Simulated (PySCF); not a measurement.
# Ways to converge the SCF of InC (quartet)

The same problem is solved with other solver options, one edit a run.

Method: method and basis as typed in the scripts; program: PySCF 2.14.0.

1 further run of the same task is left out (for a known fault of the program).

### 1 Starting geometry

InC (quartet): 2 atoms, charge 0, spin multiplicity 4.

Bond lengths: In1–C2 1.890 Å.

### 2 The run that the others are compared with

Contents of input.py:

```python
from pyscf import gto, scf, mp

mol = gto.M(
    atom='In 0 0 0; C 0 0 1.89',
    basis='sto-3g',
    charge=0,
    spin=3,
    verbose=4,
)
mf = scf.UHF(mol)
mf.kernel()
mp.MP2(mf, frozen=19).kernel()
mf.dip_moment()
print('orbital energies (hartree):', [e[max(0, n-3):n+3].round(4) for e, n in zip(mf.mo_energy, mol.nelec)])
```

Command:

```
$ OMP_NUM_THREADS=1 python input.py
```

The log of this run is left out.

It gives: E(SCF) = -5720.113449 Eh, 11 cycles, E(MP2) − E(SCF) = -0.03441 Eh, ⟨S²⟩ = 3.758, μ = 0.13 D (of the SCF density).

No relativity is included for the heavy element. The bond length is a typed value, not an optimised one. The quartet is typed in the script; nothing here shows that it is the ground state.

### 3 Initial guess mod_huckel

Run 1 changes initial guess: minao → mod_huckel.

Edit input.py of step 2 so:

```diff
@@ -10,2 +10,3 @@
 mf = scf.UHF(mol)
+mf.init_guess = 'mod_huckel'
 mf.kernel()
```

Command:

```
$ OMP_NUM_THREADS=1 python input.py
```

Standard output:

```text
PySCF version 2.14.0

[INPUT] verbose = 4
[INPUT] num. atoms = 2
[INPUT] num. electrons = 55
[INPUT] charge = 0
[INPUT] spin (= nelec alpha-beta = 2S) = 3
[INPUT] symmetry False subgroup None
[INPUT] Mole.unit = angstrom
[INPUT] Symbol           X                Y                Z      unit          X                Y                Z       unit  Magmom
[INPUT]  1 In     0.000000000000   0.000000000000   0.000000000000 AA    0.000000000000   0.000000000000   0.000000000000 Bohr   0.0
[INPUT]  2 C      0.000000000000   0.000000000000   1.890000000000 AA    0.000000000000   0.000000000000   3.571582375428 Bohr   0.0

nuclear repulsion = 82.316455032
number of shells = 14
number of NR pGTOs = 96
number of NR cGTOs = 32
basis = sto-3g
ecp = {}

******** <class 'pyscf.scf.uhf.UHF'> ********
method = UHF
initial guess = mod_huckel
damping factor = 0
level_shift factor = 0
DIIS = <class 'pyscf.scf.diis.CDIIS'>
diis_start_cycle = 1
diis_space = 8
diis_damp = 0
SCF conv_tol = 1e-09
SCF conv_tol_grad = None
SCF max_cycles = 50
direct_scf = True
direct_scf_tol = 1e-13
number electrons alpha = 29  beta = 26
Set gradient conv threshold to 3.16228e-05
Initial guess from on-the-fly Huckel, doi:10.1021/acs.jctc.8b01089,
employing the updated GWH rule from doi:10.1021/ja00480a005.
Spherically averaged atomic HF for {'In', 'C'}

******** <class 'pyscf.scf.atom_hf.AtomSphAverageRHF'> ********
method = AtomSphAverageRHF
initial guess = minao
damping factor = 0
level_shift factor = 0
DIIS = <class 'pyscf.scf.diis.CDIIS'>
diis_start_cycle = 1
diis_space = 8
diis_damp = 0
SCF conv_tol = 1e-09
SCF conv_tol_grad = None
SCF max_cycles = 50
direct_scf = True
direct_scf_tol = 1e-13
atom = In
Set gradient conv threshold to 3.16228e-05
Initial guess from minao.
init E= -5667.25793931528
cycle= 1 E= -5682.63929965098  delta_E= -15.4  |g|=    0  |ddm|= 0.476
cycle= 2 E= -5682.64655827645  delta_E= -0.00726  |g|=    0  |ddm|= 0.114
cycle= 3 E= -5682.64660646471  delta_E= -4.82e-05  |g|=    0  |ddm|= 0.00992
cycle= 4 E= -5682.64660646674  delta_E= -2.03e-09  |g|=    0  |ddm|= 6.05e-05
cycle= 5 E= -5682.64660646674  delta_E= 3.64e-12  |g|=    0  |ddm|= 3.05e-07
Extra cycle  E= -5682.64660646674  delta_E= -1.82e-12  |g|=    0  |ddm|= 9.1e-10
Atomic HF for atom  In  converged. SCF energy = -5682.64660646674

******** <class 'pyscf.scf.atom_hf.AtomSphAverageRHF'> ********
method = AtomSphAverageRHF
initial guess = minao
damping factor = 0
level_shift factor = 0
DIIS = <class 'pyscf.scf.diis.CDIIS'>
diis_start_cycle = 1
diis_space = 8
diis_damp = 0
SCF conv_tol = 1e-09
SCF conv_tol_grad = None
SCF max_cycles = 50
direct_scf = True
direct_scf_tol = 1e-13
atom = C
Set gradient conv threshold to 3.16228e-05
Initial guess from minao.
init E= -36.7517431777338
cycle= 1 E= -36.7619269638614  delta_E= -0.0102  |g|=    0  |ddm|= 0.0245
cycle= 2 E= -36.7619269638615  delta_E= -1.42e-14  |g|=    0  |ddm|= 1.94e-15
Extra cycle  E= -36.7619269638615  delta_E=    0  |g|=    0  |ddm|=    0
Atomic HF for atom  C  converged. SCF energy = -36.7619269638615

[... the frontier-level lines of each cycle are left out ...]

init E= -5718.29733001332
cycle= 1 E= -5719.81532517482  delta_E= -1.52  |g|= 0.242  |ddm|= 4.27
cycle= 2 E= -5719.93253895851  delta_E= -0.117  |g|= 0.0949  |ddm|= 0.799
cycle= 3 E= -5719.95878408982  delta_E= -0.0262  |g|= 0.0368  |ddm|= 0.484
cycle= 4 E= -5719.96174877962  delta_E= -0.00296  |g|= 0.0276  |ddm|= 0.0957
cycle= 5 E= -5719.96540658312  delta_E= -0.00366  |g|= 0.0297  |ddm|= 0.116
cycle= 6 E= -5719.95723910937  delta_E= 0.00817  |g|= 0.0178  |ddm|= 0.311
cycle= 7 E= -5719.95513888764  delta_E= 0.0021  |g|= 0.00602  |ddm|= 0.298
cycle= 8 E= -5719.95520574831  delta_E= -6.69e-05  |g|= 0.00304  |ddm|= 0.0454
cycle= 9 E= -5719.95521949536  delta_E= -1.37e-05  |g|= 0.000975  |ddm|= 0.00972
cycle= 10 E= -5719.95522094721  delta_E= -1.45e-06  |g|= 0.000637  |ddm|= 0.0116
cycle= 11 E= -5719.9552206905  delta_E= 2.57e-07  |g|= 9.51e-05  |ddm|= 0.00542
cycle= 12 E= -5719.95522070076  delta_E= -1.03e-08  |g|= 2.91e-05  |ddm|= 0.0006
cycle= 13 E= -5719.9552207026  delta_E= -1.84e-09  |g|= 3.23e-06  |ddm|= 0.000164
cycle= 14 E= -5719.95522070261  delta_E= -1.55e-11  |g|= 1.11e-06  |ddm|= 1.84e-05
Extra cycle  E= -5719.95522070262  delta_E= -5.46e-12  |g|= 5.84e-07  |ddm|= 3.31e-06
converged SCF energy = -5719.95522070262  <S^2> = 3.780372  2S+1 = 4.0151573

******** <class 'pyscf.mp.ump2.UMP2'> ********
nocc = (np.int64(10), np.int64(7)), nmo = (13, 13)
frozen orbitals 19
E(UMP2) = -5720.00257301328  E_corr = -0.0473523106654364
E(SCS-UMP2) = -5720.00669996805  E_corr = -0.0514792654318024
E_corr(same-spin) = -0.00616558542313988
E_corr(oppo-spin) = -0.0411867252422965
Dipole moment(X, Y, Z, Debye):  0.00000,  0.00000, -0.90546
orbital energies (hartree): [array([-0.3223, -0.2563, -0.0462,  0.1401,  0.2376,  0.5735]), array([-0.5045, -0.4549, -0.1567,  0.1716,  0.2023,  0.2369])]
```

It took 1.2 s on 1 thread of Arm Neoverse V1, shared host.

This run: E(SCF) = -5719.955221 Eh (+4.3056 eV from the base), 14 cycles, E(MP2) − E(SCF) = -0.04735 Eh, ⟨S²⟩ = 3.780, μ = 0.91 D (reversed against the base) (of the SCF density).

### 4 Damping 0.8

Run 2 changes damping: none → 0.8.

Edit input.py of step 2 so:

```diff
@@ -10,2 +10,4 @@
 mf = scf.UHF(mol)
+mf.damp = 0.8
+mf.diis_start_cycle = 8
 mf.kernel()
```

Command:

```
$ OMP_NUM_THREADS=1 python input.py
```

Standard output:

```text
[... 23 set-up lines left out, the same as in an earlier log ...]
damping factor = 0.8
[... 2 set-up lines left out, the same as in an earlier log ...]
diis_start_cycle = 8
[... 9 set-up lines left out, the same as in an earlier log ...]
init E= -5704.64530095039
[... the frontier-level lines of each cycle are left out ...]

cycle= 1 E= -5719.94601339734  delta_E= -15.3  |g|= 0.355  |ddm|= 1.69
cycle= 2 E= -5720.03165313702  delta_E= -0.0856  |g|= 0.222  |ddm|= 0.326
cycle= 3 E= -5720.05715406943  delta_E= -0.0255  |g|= 0.165  |ddm|= 0.154
cycle= 4 E= -5720.06912829546  delta_E= -0.012  |g|= 0.132  |ddm|= 0.0956
cycle= 5 E= -5720.07665204301  delta_E= -0.00752  |g|= 0.111  |ddm|= 0.073
cycle= 6 E= -5720.0821340331  delta_E= -0.00548  |g|= 0.0946  |ddm|= 0.0618
cycle= 7 E= -5720.08643265628  delta_E= -0.0043  |g|= 0.0822  |ddm|= 0.0548
cycle= 8 E= -5720.09977460509  delta_E= -0.0133  |g|= 0.0427  |ddm|= 0.228
cycle= 9 E= -5720.1061239652  delta_E= -0.00635  |g|= 0.032  |ddm|= 0.157
cycle= 10 E= -5720.11203522625  delta_E= -0.00591  |g|= 0.0158  |ddm|= 0.228
cycle= 11 E= -5720.11328274938  delta_E= -0.00125  |g|= 0.00651  |ddm|= 0.118
cycle= 12 E= -5720.11344134239  delta_E= -0.000159  |g|= 0.00141  |ddm|= 0.0449
cycle= 13 E= -5720.11344800694  delta_E= -6.66e-06  |g|= 0.000475  |ddm|= 0.0139
cycle= 14 E= -5720.11344867955  delta_E= -6.73e-07  |g|= 0.000126  |ddm|= 0.00429
cycle= 15 E= -5720.11344875243  delta_E= -7.29e-08  |g|= 1.92e-05  |ddm|= 0.00112
cycle= 16 E= -5720.11344875325  delta_E= -8.23e-10  |g|= 6.06e-06  |ddm|= 9.17e-05
Extra cycle  E= -5720.11344875334  delta_E= -8.91e-11  |g|= 3.37e-06  |ddm|= 1.85e-05
converged SCF energy = -5720.11344875334  <S^2> = 3.7575204  2S+1 = 4.0037584

******** <class 'pyscf.mp.ump2.UMP2'> ********
nocc = (np.int64(10), np.int64(7)), nmo = (13, 13)
frozen orbitals 19
E(UMP2) = -5720.14786143922  E_corr = -0.0344126858819404
E(SCS-UMP2) = -5720.14948226196  E_corr = -0.0360335086179937
E_corr(same-spin) = -0.00607120896961712
E_corr(oppo-spin) = -0.0283414769123233
Dipole moment(X, Y, Z, Debye): -0.00000, -0.00000,  0.13078
orbital energies (hartree): [array([-0.287 , -0.287 , -0.1488,  0.2532,  0.2532,  0.5679]), array([-0.5009, -0.4118, -0.149 ,  0.2049,  0.2049,  0.3281])]
```

Run time: 1.1 s. Hardware: 1 thread of Arm Neoverse V1, shared host.

This run: E(SCF) = -5720.113449 Eh (no change), 16 cycles, E(MP2) − E(SCF) = -0.03441 Eh, ⟨S²⟩ = 3.758, μ = 0.13 D (of the SCF density).

The script also starts DIIS later, which adds to the count of cycles.

### 5 Side by side

| run | E(SCF) (hartree) | from base (eV) | cycles | gap, α spin (eV) | SCF dipole (D) | after the SCF |
| --- | --- | --- | --- | --- | --- | --- |
| base | -5720.113449 | 0 | 11 | 10.94 | 0.13 | MP2 correlation -0.936 eV, core frozen |
| initial guess mod_huckel | -5719.955221 | +4.3056 | 14 | 5.07 | 0.91 | MP2 correlation -1.289 eV, core frozen |
| damping 0.8 | -5720.113449 | 0.0000 | 16 | 10.94 | 0.13 | MP2 correlation -0.936 eV, core frozen |

Wall time on 1 thread of Arm Neoverse V1, shared host, start-up included: base 1.1 s; initial guess mod_huckel 1.2 s; damping 0.8 1.1 s.

Distance from each run's final energy (log10 hartree) by cycle:

| run | cycle 1 | cycle 2 | cycle 3 | cycle 5 | cycle 8 | cycle 12 |
| --- | --- | --- | --- | --- | --- | --- |
| base | -0.8 | -1.1 | -1.6 | -2.6 | -5.8 | done |
| initial guess mod_huckel | -0.9 | -1.6 | -2.4 | -2.0 | -4.8 | -8.7 |
| damping 0.8 | -0.8 | -1.1 | -1.2 | -1.4 | -1.9 | -5.1 |

In words: No change of the SCF energy comes from damping 0.8. With initial guess mod_huckel the SCF ends in another solution, 4.31 eV higher: the path to self-consistency decides the state here. The base needs 11 cycles and the run with damping 0.8 needs 16.
